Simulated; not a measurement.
# GeNH3 (singlet): inputs that go wrong at distance Ge1–H4 = 5.203 Å

2 inputs are run for GeNH3 (singlet) as typed; the log has to tell whether the result can be used and what must change.

Computed with an electronic-structure code, Gaussian basis. Level: the settings change from run to run.

16 further runs of the same task are left out: 1 for a mislabelled method, 11 that didn't finish, 4 set aside as unsound or not needed.

## (1) The system

The geometry derives from a PBE0/def2-TZVP stationary point (not a proven minimum). One bond is set to the value named and the two fragments are kept rigid. No spin-orbit coupling is included. The filled d shell of Ge may be among the frozen orbitals whatever the setting's name suggests; the logs give the count.

5 atoms, charge 0, spin multiplicity 1.

Atoms are counted from 1 here; the program's logs count them from 0.

Bond lengths: Ge1–N2 1.703 Å, Ge1–H3 1.543 Å, N2–H5 1.020 Å. Angles: N2–Ge1–H3 128.8°, Ge1–N2–H5 110.9°.

As a file:

```xyz
5
GeH3N
Ge    0.0000    0.0483    0.2480
N     0.0000   -0.0937   -1.4495
H     0.0000    1.3274    1.1103
H     0.0000   -4.3349    3.0512
H     0.0000    0.8254   -1.8923
```

## (2) Attempt 1

The input, in.yaml:

```yaml
crystal:
  periodic: [false, false, false]
  atoms:
    - {symbol: Ge, position_ang: [0.000000, 0.048343, 0.248012]}
    - {symbol: N, position_ang: [0.000000, -0.093681, -1.449505]}
    - {symbol: H, position_ang: [0.000000, 1.327427, 1.110302]}
    - {symbol: H, position_ang: [0.000000, -4.334947, 3.051220]}
    - {symbol: H, position_ang: [0.000000, 0.825365, -1.892335]}
basis:
  gaussian: {orbitals: "6-31G*"}
magnetization: {spin_polarized: false, initial_magnetization: 8}
hamiltonian: {pseudopotentials: {relativity: scalar}}
correlation: {method: mp2, electrons: outside_noble_gas}
```

Launch:

```
> dft run in.yaml --threads 1 --pin off --events-out ev --progress --plain --max-ram 2393MiB
```

Standard output:

```text
Functional definition: HF
  name "HF"
  cite "Fock, Z. Phys. 61, 126 (1930) doi:10.1007/BF01340294"
  parent pbe
  exchange = exact_x
  correlation = 0
542 factors; integrals over basis functions are off by at most 8.1e-4 eV
mean field evaluation 1: about -58442.6401 eV, gradient 2.1e1 eV
mean field evaluation 2: about -58442.6959 eV, gradient 2.1e1 eV
mean field evaluation 4: about -58446.9827 eV, gradient 4.8e0 eV
mean field evaluation 8: about -58447.6096 eV, gradient 9.8e-1 eV
mean field evaluation 16: about -58447.6665 eV, gradient 7.0e-5 eV
mean field evaluation 32: about -58447.6659 eV, gradient 1.3e-1 eV
mean field -58447.66647776 eV, -2147.9121258064 hartree, gradient 1.6e-6 eV, S^2 20.000000; 3 other end points of the search recorded, 0 dependent functions left out
mean field evaluation 64: about -58446.6355 eV, gradient 5.8e0 eV
15 core orbitals not correlated: weight in the atoms' cores, before any rotation towards them, 0.985 or more for the frozen orbitals, at most 0.014 for the correlated occupied ones
reference -58447.66647776 eV, -2147.9121258064 hartree; 10, 2 occupied and 31, 39 virtual orbitals, 542 factors
second order -3.61812203 eV of doubles, -0.11054321 eV of singles
Total energy: -58451.39514300 eV, -2148.0491517265 hartree
Relativity: scalar
```

It took 1.5 s on 1 thread of Arm Neoverse V2, shared host.

**Diagnosis.** The run converged, which proves nothing about the input. Far too many unpaired electrons are asked for. Its energy belongs to the state of multiplicity 9, not to the singlet that was meant. Fix: set initial_magnetization to that of the wanted state.

## (3) Attempt 2

The input, in.yaml:

```yaml
crystal:
  periodic: [false, false, false]
  atoms:
    - {symbol: Ge, position_ang: [0.000000, 0.048343, 0.248012]}
    - {symbol: N, position_ang: [0.000000, -0.093681, -1.449505]}
    - {symbol: H, position_ang: [0.000000, 1.327427, 1.110302]}
    - {symbol: H, position_ang: [0.000000, -4.334947, 3.051220]}
    - {symbol: H, position_ang: [0.000000, 0.825365, -1.892335]}
basis:
  gaussian: {orbitals: cc-pVDZ}
correlation: {active_space: {window: {electrons: 2, orbitals: 2}}}
accuracy: high
magnetization: {spin_polarized: true, initial_magnetization: 0}
```

Launched as before.

Standard output:

```text
Error: invalid value for `correlation.active_space`: it starts from restricted Hartree–Fock orbitals; set hamiltonian.xc: hf without magnetization.spin_polarized
```

It took 0.03 s on 1 thread of Arm Neoverse V2, shared host.

What is wrong: The run was refused. An active space is asked on unrestricted orbitals. To mend it, drop spin_polarized: true.

## (4) Summary

```
attempt                level      ended                                              cause    time
      1   MP2 on ROHF/6-31G*  converged      far too many unpaired electrons are asked for   1.5 s
      2  CASSCF(2,2)/cc-pVDZ    refused  an active space is asked on unrestricted orbitals  0.03 s
```

1 converged, 1 refused. The input that converges on a wrong geometry or spin is the dangerous one: no error points at it, so geometry and ⟨S²⟩ have to be checked.
